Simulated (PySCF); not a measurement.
# KLi (SMILES [Li][K]): r2SCAN/STO-3G

Aim: the energy change on altering one bond length of KLi at r2SCAN/STO-3G, from 2 runs. Input form: a Python script.

The results are computed with PySCF 2.14.0.

7 further runs of the same task are left out: 1 that didn't finish, 6 set aside as unsound or not needed.

## Step 1: The structure to begin with

The species is KLi (2 atoms), meant as a singlet with charge 0. SMILES: `[Li][K]`. Geometry: the measured bond length.

Bond lengths: Li1–K2 3.270 Å.

## Step 2: A single-point energy at r2SCAN/STO-3G

Contents of calc.py:

```python
from pyscf import gto, dft

mol = gto.M(
    atom='''
Li     0.000000     0.000000     0.000000
K      0.000000     0.000000     6.179404
''',
    max_memory=1860,
    basis='sto-3g',
    verbose=3,
    spin=0,
    unit='bohr',
)

mf = dft.RKS(mol, xc='r2scan')
mf.conv_tol = 1e-10
mf.grids.level = 5
mf.kernel()
if not mf.converged:
    mf = mf.newton().run(mf.mo_coeff, mf.mo_occ)

e_tot = mf.e_tot
print('Final energy', e_tot)
```

Run with:

```
$ OMP_NUM_THREADS=1 python calc.py
```

The program printed:

```text
converged SCF energy = -601.1476320347
Final energy -601.1476320346998
```

Wall time 3.3 s (1 thread of Intel Xeon Platinum 8488C (Sapphire Rapids), shared host); peak memory 0.18 GiB.

## Step 3: The distorted shape, same level

Contents of run.py:

```python
from pyscf import gto, dft

molecule = gto.M(
    atom=[
    ('Li', (0.000000, 0.000000, -1.635000)),
    ('K', (0.000000, 0.000000, 3.270000)),
],
    charge=0,
    max_memory=1860,
    basis='sto-3g',
    spin=0,
    verbose=4,
)

mf = dft.RKS(molecule, xc='r2scan')
mf.grids.level = 5
mf.conv_tol = 1e-10
mf.kernel()
if not mf.converged:
    mf = mf.newton().run(mf.mo_coeff, mf.mo_occ)

etot = mf.e_tot
print('E = %.10f Eh' % etot)
```

Run with:

```
$ OMP_NUM_THREADS=1 python run.py
```

The program printed:

```text
PySCF version 2.14.0

[INPUT] num. atoms = 2
[INPUT] num. electrons = 22
[INPUT] charge = 0
[INPUT] spin (= nelec alpha-beta = 2S) = 0
[INPUT] symmetry False subgroup None
[INPUT] Mole.unit = angstrom
[INPUT] Symbol           X                Y                Z      unit          X                Y                Z       unit  Magmom
[INPUT]  1 Li     0.000000000000   0.000000000000  -1.635000000000 AA    0.000000000000   0.000000000000  -3.089702213664 Bohr   0.0
[INPUT]  2 K      0.000000000000   0.000000000000   3.270000000000 AA    0.000000000000   0.000000000000   6.179404427328 Bohr   0.0

nuclear repulsion = 6.14945994341284
number of shells = 10
number of NR pGTOs = 54
number of NR cGTOs = 18
basis = sto-3g
ecp = {}

******** <class 'pyscf.dft.rks.RKS'> ********
method = RKS
initial guess = minao
damping factor = 0
level_shift factor = 0
DIIS = <class 'pyscf.scf.diis.CDIIS'>
diis_start_cycle = 1
diis_space = 8
diis_damp = 0
SCF conv_tol = 1e-10
SCF conv_tol_grad = None
SCF max_cycles = 50
direct_scf = True
direct_scf_tol = 1e-13
XC library pyscf.dft.libxc version 7.0.0
    S. Lehtola, C. Steigemann, M. J.T. Oliveira, and M. A.L. Marques.,  SoftwareX 7, 1–5 (2018)
XC functionals = r2scan
    J. W. Furness, A. D. Kaplan, J. Ning, J. P. Perdew, and J. Sun.,  J. Phys. Chem. Lett. 11, 8208-8215 (2020)
    J. W. Furness, A. D. Kaplan, J. Ning, J. P. Perdew, and J. Sun.,  J. Phys. Chem. Lett. 11, 9248-9248 (2020)
    J. W. Furness, A. D. Kaplan, J. Ning, J. P. Perdew, and J. Sun.,  J. Phys. Chem. Lett. 11, 8208-8215 (2020)
    J. W. Furness, A. D. Kaplan, J. Ning, J. P. Perdew, and J. Sun.,  J. Phys. Chem. Lett. 11, 9248-9248 (2020)
radial grids:
    Treutler-Ahlrichs [JCP 102, 346 (1995); DOI:10.1063/1.469408] (M4) radial grids

becke partition: Becke, JCP 88, 2547 (1988); DOI:10.1063/1.454033
pruning grids: <function nwchem_prune>
grids dens level: 5
symmetrized grids: False
atomic radii adjust function: <function treutler_atomic_radii_adjust>
small_rho_cutoff = 0
Set gradient conv threshold to 1e-05
Initial guess from minao.
tot grids = 84728
init E= -600.704365281707
  HOMO = -0.111972588260606  LUMO = -0.0539904862114858  gap/eV = 1.57777
cycle= 1 E= -601.066323782158  delta_E= -0.362  |g|= 0.129  |ddm|= 1.48
  HOMO = -0.0529134647083764  LUMO = 0.0516283346960246  gap/eV = 2.84473
cycle= 2 E= -600.851282097373  delta_E= 0.215  |g|= 0.282  |ddm|= 3.66
  HOMO = -0.00571874539007186  LUMO = 0.0240149858243592  gap/eV = 0.80910
cycle= 3 E= -601.096927997513  delta_E= -0.246  |g|= 0.0722  |ddm|=  2.6
  HOMO = -0.0160132641563822  LUMO = 0.0119057203836394  gap/eV = 0.75971
cycle= 4 E= -601.105525193875  delta_E= -0.0086  |g|= 0.021  |ddm|= 0.693
  HOMO = -0.0220531497024742  LUMO = 0.00415021824222536  gap/eV = 0.71303
cycle= 5 E= -601.106282482746  delta_E= -0.000757  |g|= 0.00905  |ddm|= 0.242
  HOMO = -0.0246752523842403  LUMO = 0.00170349209117934  gap/eV = 0.71780
cycle= 6 E= -601.106362599079  delta_E= -8.01e-05  |g|= 0.00588  |ddm|= 0.0239
  HOMO = -0.0248456200997507  LUMO = 0.00159024002683197  gap/eV = 0.71936
cycle= 7 E= -601.106387574701  delta_E= -2.5e-05  |g|= 0.00435  |ddm|= 0.0107
  HOMO = -0.0249484236835002  LUMO = 0.00165827561062673  gap/eV = 0.72401
cycle= 8 E= -601.106418572666  delta_E= -3.1e-05  |g|= 1.43e-05  |ddm|= 0.0315
  HOMO = -0.0249414768420299  LUMO = 0.00166231903044076  gap/eV = 0.72393
cycle= 9 E= -601.106418559502  delta_E= 1.32e-08  |g|= 9.05e-05  |ddm|= 0.000746
  HOMO = -0.0249442954352906  LUMO = 0.00166256093909556  gap/eV = 0.72401
cycle= 10 E= -601.106418573095  delta_E= -1.36e-08  |g|= 5.77e-06  |ddm|= 0.000699
  HOMO = -0.0249438741919728  LUMO = 0.00166280794068169  gap/eV = 0.72400
cycle= 11 E= -601.10641857315  delta_E= -5.5e-11  |g|= 4.51e-08  |ddm|= 4.21e-05
  HOMO = -0.0249438854906399  LUMO = 0.00166280872587876  gap/eV = 0.72401
Extra cycle  E= -601.10641857315  delta_E= -1.14e-13  |g|= 3.32e-07  |ddm|= 2.72e-06
converged SCF energy = -601.10641857315
E = -601.1064185731 Eh
```

Wall time 2.5 s (1 thread of Intel Xeon Platinum 8488C (Sapphire Rapids), shared host); peak memory 0.18 GiB.

## Step 4: Results

At r2SCAN/STO-3G:

| quantity | value |
| --- | --- |
| first shape: total energy | -601.14763 Eh |
| first shape: dipole moment | 4.86 D |
| first shape: HOMO energy | -1.06 eV |
| first shape: LUMO energy | 0.67 eV |
| first shape: HOMO–LUMO gap | 1.73 eV |
| distorted shape: total energy | -601.10642 Eh |
| distorted shape: dipole moment | 7.24 D |
| distorted shape: HOMO energy | -0.68 eV |
| distorted shape: LUMO energy | 0.05 eV |
| distorted shape: HOMO–LUMO gap | 0.72 eV |
| energy change with the Li1–K2 bond stretched from 3.270 to 4.905 Å | 1.121 eV |

What this shows: One bond (distorted shape) is far stretched, which a spin-restricted single reference describes badly; a broken-symmetry solution may lie lower. With the Li1–K2 bond stretched from 3.270 to 4.905 Å the energy rises by 1.12 eV (108 kJ/mol). The first shape isn't relaxed at this level, so the change isn't measured from a minimum. A restricted reference can't describe the breaking bond well at this length. The minimal basis adds a large error of its own.
